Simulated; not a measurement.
**CdMe2 (C₂H₆Cd): single points with varied inputs**

How do the results and run time of CdMe2 (C₂H₆Cd) respond when the settings are drawn wide?

Computed with an electronic-structure code, Gaussian basis. Level: the settings change from run to run.

1 further run of the same task is left out (set aside as unsound or not needed). Runs told in other sessions of the task aren't counted.

### Step 1. The relaxed structure

The structure was relaxed beforehand with PBE0-D4 in a triple-zeta def2 set. Cd takes a core potential in def2 sets; no spin-orbit term is included.

9 atoms, charge 0, spin multiplicity 1.

Atoms are counted from 1 here; the program's logs count them from 0.

Bond lengths: Cd1–C2 2.114 Å, Cd1–C6 2.114 Å, C2–H3 1.092 Å, C2–H4 1.092 Å, C2–H5 1.092 Å, C6–H7 1.092 Å, C6–H8 1.092 Å, C6–H9 1.092 Å. Angles: C2–Cd1–C6 180.0°, Cd1–C2–H3 110.6°, Cd1–C2–H4 110.7°, Cd1–C2–H5 110.6°, H3–C2–H4 108.3°, H3–C2–H5 108.3°, H4–C2–H5 108.3°, Cd1–C6–H7 110.6°, Cd1–C6–H8 110.6°, Cd1–C6–H9 110.7°, H7–C6–H8 108.3°, H7–C6–H9 108.3°, H8–C6–H9 108.3°.

### Step 2. revPBE0/def2-SVPD

Options: atoms shaken by 0.03 Å.

in.yaml

```yaml
crystal:
  periodic: [false, false, false]
  atoms:
    - {symbol: Cd, position_ang: [-0.030448, -0.004392, -0.006878]}
    - {symbol: C, position_ang: [0.012843, -0.019393, 2.108667]}
    - {symbol: H, position_ang: [-0.401069, 0.964527, 2.517027]}
    - {symbol: H, position_ang: [1.022010, -0.091076, 2.499358]}
    - {symbol: H, position_ang: [-0.602025, -0.895129, 2.469320]}
    - {symbol: C, position_ang: [0.027223, 0.026323, -2.147389]}
    - {symbol: H, position_ang: [-1.039853, 0.085686, -2.517957]}
    - {symbol: H, position_ang: [0.550567, -0.864186, -2.501820]}
    - {symbol: H, position_ang: [0.514382, 0.923638, -2.455798]}
basis:
  gaussian: {orbitals: def2-SVPD}
hamiltonian: {xc: {name: revPBE0}}
scf: {omitted_lower_state_checks: [starts]}
output: {forces: true}
```

Command:

```console
dft run in.yaml --threads 4 --pin off --events-out ev --progress --plain --max-ram 3916MiB
```

Log:

```text
Functional definition: revPBE0
  name "revPBE0"
  cite "Zhang & Yang, Phys. Rev. Lett. 80, 890 (1998) doi:10.1103/PhysRevLett.80.890"
  cite "Adamo & Barone, J. Chem. Phys. 110, 6158 (1999) doi:10.1063/1.478522"
  cite "Perdew, Burke & Ernzerhof, Phys. Rev. Lett. 77, 3865 (1996) doi:10.1103/PhysRevLett.77.3865"
  parameter a = 0.25
  parameter kappa = 1.245
  parameter beta = 0.06672455060314922
  exchange = (1 - a)*pbe_x(kappa = kappa, mu = beta*pi^2/3) + a*exact_x
  correlation = pbe_c(beta = beta)
these checks for a lower state are left out or cut short: starts
1069 factors; their error is unknown
mean field evaluation 1: about -6724.3816 eV, gradient 6.1e1 eV
mean field evaluation 2: about -6719.5292 eV, gradient 7.1e1 eV
mean field evaluation 4: about -6733.8318 eV, gradient 1.7e0 eV
mean field evaluation 8: about -6733.8343 eV, gradient 2.9e-2 eV
mean field evaluation 16: about -6733.9443 eV, gradient 5.2e-5 eV
mean field -6733.94429963 eV, -247.4678885800 hartree, gradient 5.2e-5 eV, S^2 0.000000; 0 other end points of the search recorded, 0 dependent functions left out
the calculation of the forces begins
reference -6733.94434645 eV, -247.4678903007 hartree; 19, 19 occupied and 103, 103 virtual orbitals, 1069 factors
Total energy: -6733.94434645 eV, -247.4678903007 hartree
Atom 0 at    -0.030448    -0.004392    -0.006878 Å, force     0.203301     0.048802    -0.239613 eV/Å
Atom 1 at     0.012843    -0.019393     2.108667 Å, force    -1.332035     0.556396     0.414733 eV/Å
Atom 2 at    -0.401069     0.964527     2.517027 Å, force     0.204815    -1.189602    -0.366983 eV/Å
Atom 3 at     1.022010    -0.091076     2.499358 Å, force     0.528389    -0.236891     0.168288 eV/Å
Atom 4 at    -0.602025    -0.895129     2.469320 Å, force     0.480971     0.826189    -0.031883 eV/Å
Atom 5 at     0.027223     0.026323    -2.147389 Å, force    -1.728696    -0.490712     0.768146 eV/Å
Atom 6 at    -1.039853     0.085686    -2.517957 Å, force     0.957897    -0.313995     0.103861 eV/Å
Atom 7 at     0.550567    -0.864186    -2.501820 Å, force    -0.028195    -0.110608    -0.327111 eV/Å
Atom 8 at     0.514382     0.923638    -2.455798 Å, force     0.713553     0.910421    -0.489439 eV/Å
Dipole moment:    -0.014705     0.000265     0.004753 e Å
Checks for a lower state left out: starts
```

Run time: 1.4 s. Hardware: 4 threads of Arm Neoverse V1, shared host.

Largest force 1.954 eV/Å, dipole 0.07 D.

### Step 3. wPBEh/def2-mTZVP

This run has unrestricted orbitals, the search for lower states set to off.

in.yaml

```yaml
crystal:
  periodic: [false, false, false]
  atoms:
    - {symbol: Cd, position_ang: [0.000207, 0.000190, 0.000004]}
    - {symbol: C, position_ang: [-0.003218, -0.014399, 2.113640]}
    - {symbol: H, position_ang: [-0.435785, 0.909013, 2.504066]}
    - {symbol: H, position_ang: [1.013897, -0.106543, 2.499955]}
    - {symbol: H, position_ang: [-0.590436, -0.854162, 2.490709]}
    - {symbol: C, position_ang: [0.003576, 0.014649, -2.113634]}
    - {symbol: H, position_ang: [-1.017985, 0.018344, -2.499132]}
    - {symbol: H, position_ang: [0.513784, -0.868525, -2.503403]}
    - {symbol: H, position_ang: [0.515960, 0.901444, -2.492196]}
basis:
  gaussian: {orbitals: def2-mTZVP}
magnetization: {spin_polarized: true, initial_magnetization: 0}
hamiltonian: {xc: {name: wPBEh}}
scf: {lower_state_search: off}
```

The command is unchanged.

Log:

```text
Functional definition: wPBEh
  name "wPBEh"
  cite "Heyd, Scuseria & Ernzerhof, J. Chem. Phys. 118, 8207 (2003) doi:10.1063/1.1564060"
  cite "Krukau, Vydrov, Izmaylov & Scuseria, J. Chem. Phys. 125, 224106 (2006) doi:10.1063/1.2404663"
  cite "Heyd & Scuseria, J. Chem. Phys. 120, 7274 (2004) doi:10.1063/1.1668634"
  cite "Ernzerhof & Perdew, J. Chem. Phys. 109, 3313 (1998) doi:10.1063/1.476928"
  cite "Perdew, Burke & Ernzerhof, Phys. Rev. Lett. 77, 3865 (1996) doi:10.1103/PhysRevLett.77.3865"
  parent pbe
  parameter a = 0.25
  parameter omega = 0.11/bohr
  exchange = wpbe_x - a*pbe_x_sr(omega) + a*exact_x_sr(omega)
  correlation = pbe_c
these checks for a lower state are left out or cut short: stability, starts, cluster_reference, orbital_swaps, neighbouring_geometries, increment
947 factors; integrals over basis functions are off by at most 1.1e-3 eV
112 factors; integrals over basis functions are off by at most 7.0e-7 eV
mean field evaluation 1: about -6720.1352 eV, gradient 5.5e1 eV
mean field evaluation 2: about -6709.5069 eV, gradient 6.7e1 eV
mean field evaluation 4: about -6734.1958 eV, gradient 3.2e0 eV
mean field evaluation 8: about -6734.3267 eV, gradient 6.9e-2 eV
mean field evaluation 16: about -6734.3267 eV, gradient 3.6e-6 eV
mean field -6734.32669153 eV, -247.4819412231 hartree, gradient 3.7e-6 eV, S^2 0.000000; 0 other end points of the search recorded, 0 dependent functions left out
reference -6734.32673707 eV, -247.4819428966 hartree; 19, 19 occupied and 70, 70 virtual orbitals, 947 factors
Total energy: -6734.32673707 eV, -247.4819428966 hartree
Checks for a lower state left out: stability, starts, cluster_reference, orbital_swaps, neighbouring_geometries, increment
```

Wall time 1.1 s (4 threads of Arm Neoverse V1, shared host).

⟨S²⟩ 0.000.

### Step 4. HF/def2-TZVP

Edit in.yaml of step 3 so:

```diff
@@ -13,5 +13,5 @@
 basis:
-  gaussian: {orbitals: def2-mTZVP}
-magnetization: {spin_polarized: true, initial_magnetization: 0}
-hamiltonian: {xc: {name: wPBEh}}
-scf: {lower_state_search: off}
+  gaussian: {orbitals: def2-TZVP}
+hamiltonian: {xc: {name: HF}}
+scf: {omitted_lower_state_checks: [starts]}
+output: {forces: true}
```

Same command.

Log:

```text
Functional definition: HF
  name "HF"
  cite "Fock, Z. Phys. 61, 126 (1930) doi:10.1007/BF01340294"
  parent pbe
  exchange = exact_x
  correlation = 0
these checks for a lower state are left out or cut short: starts
1226 factors; their error is unknown
mean field evaluation 1: about -6693.0926 eV, gradient 3.5e1 eV
mean field evaluation 2: about -6695.4650 eV, gradient 1.6e1 eV
mean field evaluation 4: about -6696.0916 eV, gradient 1.0e0 eV
mean field evaluation 8: about -6696.4051 eV, gradient 1.2e0 eV
mean field evaluation 16: about -6693.4083 eV, gradient 3.5e1 eV
mean field -6696.40614026 eV, -246.0883866674 hartree, gradient 9.9e-6 eV, S^2 0.000000; 0 other end points of the search recorded, 0 dependent functions left out
the calculation of the forces begins
reference -6696.40614026 eV, -246.0883866674 hartree; 19, 19 occupied and 119, 119 virtual orbitals, 1226 factors
Total energy: -6696.40614026 eV, -246.0883866674 hartree
Atom 0 at     0.000207     0.000190     0.000004 Å, force     0.003131     0.002062    -0.000002 eV/Å
Atom 1 at    -0.003218    -0.014399     2.113640 Å, force    -0.002116    -0.005305     0.677865 eV/Å
Atom 2 at    -0.435785     0.909013     2.504066 Å, force     0.107059    -0.229781    -0.015171 eV/Å
Atom 3 at     1.013897    -0.106543     2.499955 Å, force    -0.252792     0.022237    -0.015440 eV/Å
Atom 4 at    -0.590436    -0.854162     2.490709 Å, force     0.145266     0.207464    -0.009706 eV/Å
Atom 5 at     0.003576     0.014649    -2.113634 Å, force     0.000048     0.003955    -0.677867 eV/Å
Atom 6 at    -1.017985     0.018344    -2.499132 Å, force     0.253190    -0.000450     0.011966 eV/Å
Atom 7 at     0.513784    -0.868525    -2.503403 Å, force    -0.126573     0.219496     0.014547 eV/Å
Atom 8 at     0.515960     0.901444    -2.492196 Å, force    -0.127212    -0.219679     0.013809 eV/Å
Dipole moment:    -0.000302    -0.000184    -0.000001 e Å
Checks for a lower state left out: starts
```

Wall time 0.8 s (4 threads of Arm Neoverse V1, shared host).

Largest force 0.678 eV/Å, dipole 0.00 D.

### Step 5. wB97/def2-TZVP

Edit in.yaml of step 4 so:

```diff
@@ -14,4 +14,3 @@
   gaussian: {orbitals: def2-TZVP}
-hamiltonian: {xc: {name: HF}}
-scf: {omitted_lower_state_checks: [starts]}
+hamiltonian: {xc: {name: wB97}}
 output: {forces: true}
```

Same command.

Log:

```text
Functional definition: wB97
  name "wB97"
  cite "Chai & Head-Gordon, J. Chem. Phys. 128, 084106 (2008) doi:10.1063/1.2834918"
  cite "Becke, J. Chem. Phys. 107, 8554 (1997) doi:10.1063/1.475007"
  parameter omega = 0.4/bohr
  parameter cx1 = 1.13116
  parameter cx2 = -2.74915
  parameter cx3 = 12.0900
  parameter cx4 = -5.71642
  parameter css1 = -2.55352
  parameter css2 = 11.8926
  parameter css3 = -26.9452
  parameter css4 = 17.0927
  parameter cos1 = 3.99051
  parameter cos2 = -17.0066
  parameter cos3 = 1.07292
  parameter cos4 = 8.88211
  # The coefficients of nought are those of the uniform gas.
  exchange = spin_sum(e_x_unif_sr(omega)*poly(b97_u_x, 1, cx1, cx2, cx3, cx4)) + exact_x_lr(omega)
  correlation = spin_sum(e_c_pw_same_spin*poly(b97_u_same, 1, css1, css2, css3, css4))
      + integral(e_c_pw_opposite_spin*poly(b97_u_opposite, 1, cos1, cos2, cos3, cos4))
993 factors; their error is unknown
316 factors; integrals over basis functions are off by at most 2.8e-5 eV
mean field evaluation 1: about -6732.8879 eV, gradient 4.6e1 eV
mean field evaluation 2: about -6735.1106 eV, gradient 3.5e1 eV
mean field evaluation 4: about -6737.6285 eV, gradient 1.3e0 eV
mean field evaluation 8: about -6737.6220 eV, gradient 3.1e-1 eV
mean field evaluation 16: about -6737.6221 eV, gradient 2.0e-5 eV
mean field -6737.62209812 eV, -247.6030451815 hartree, gradient 2.0e-5 eV, S^2 0.000000; 0 other end points of the search recorded, 0 dependent functions left out
the calculation of the forces begins
reference -6737.62208667 eV, -247.6030447610 hartree; 19, 19 occupied and 119, 119 virtual orbitals, 993 factors
Total energy: -6737.62208667 eV, -247.6030447610 hartree
Atom 0 at     0.000207     0.000190     0.000004 Å, force     0.002997     0.001931    -0.000002 eV/Å
Atom 1 at    -0.003218    -0.014399     2.113640 Å, force    -0.000530     0.001120    -0.234500 eV/Å
Atom 2 at    -0.435785     0.909013     2.504066 Å, force    -0.003443     0.006612     0.041946 eV/Å
Atom 3 at     1.013897    -0.106543     2.499955 Å, force     0.007329    -0.001043     0.040751 eV/Å
Atom 4 at    -0.590436    -0.854162     2.490709 Å, force    -0.004683    -0.006902     0.043989 eV/Å
Atom 5 at     0.003576     0.014649    -2.113634 Å, force    -0.001273    -0.002111     0.234502 eV/Å
Atom 6 at    -1.017985     0.018344    -2.499132 Å, force    -0.007993     0.000192    -0.043821 eV/Å
Atom 7 at     0.513784    -0.868525    -2.503403 Å, force     0.003804    -0.006538    -0.042462 eV/Å
Atom 8 at     0.515960     0.901444    -2.492196 Å, force     0.003793     0.006739    -0.040403 eV/Å
Dipole moment:    -0.000274    -0.000169    -0.000001 e Å
```

Wall time 3.4 s (4 threads of Arm Neoverse V1, shared host).

Largest force 0.235 eV/Å, dipole 0.00 D.

### Step 6. All runs side by side

```csv
level,charge,multiplicity,geometry,functions,energy (eV),time
revPBE0/def2-SVPD,0,1,shaken,122,-6733.944,1.4 s
wPBEh/def2-mTZVP,0,1,relaxed,89,-6734.327,1.1 s
HF/def2-TZVP,0,1,relaxed,138,-6696.406,0.8 s
wB97/def2-TZVP,0,1,relaxed,138,-6737.622,3.4 s
```

### Step 7. What came out

```
                                         quantity                  value
                                             runs                      4
                                         quickest    HF/def2-TZVP, 0.8 s
                                          slowest  wB97/def2-TZVP, 3.4 s
spread of total energies, same state and geometry                41.2 eV
                  dipole, same state and geometry         0.00 to 0.00 D
```

Run time spans a factor of 4, from HF/def2-TZVP to wB97/def2-TZVP. The jobs differ in tasks and options as well as level. The totals spread over 41 eV; they can't be compared across methods or bases. At the PBE0-D4/def2-TZVP geometry and in the same state, the sound runs without point charges leave forces up to 0.68 eV/Å (HF/def2-TZVP), against 2.0 eV/Å where the atoms were moved.
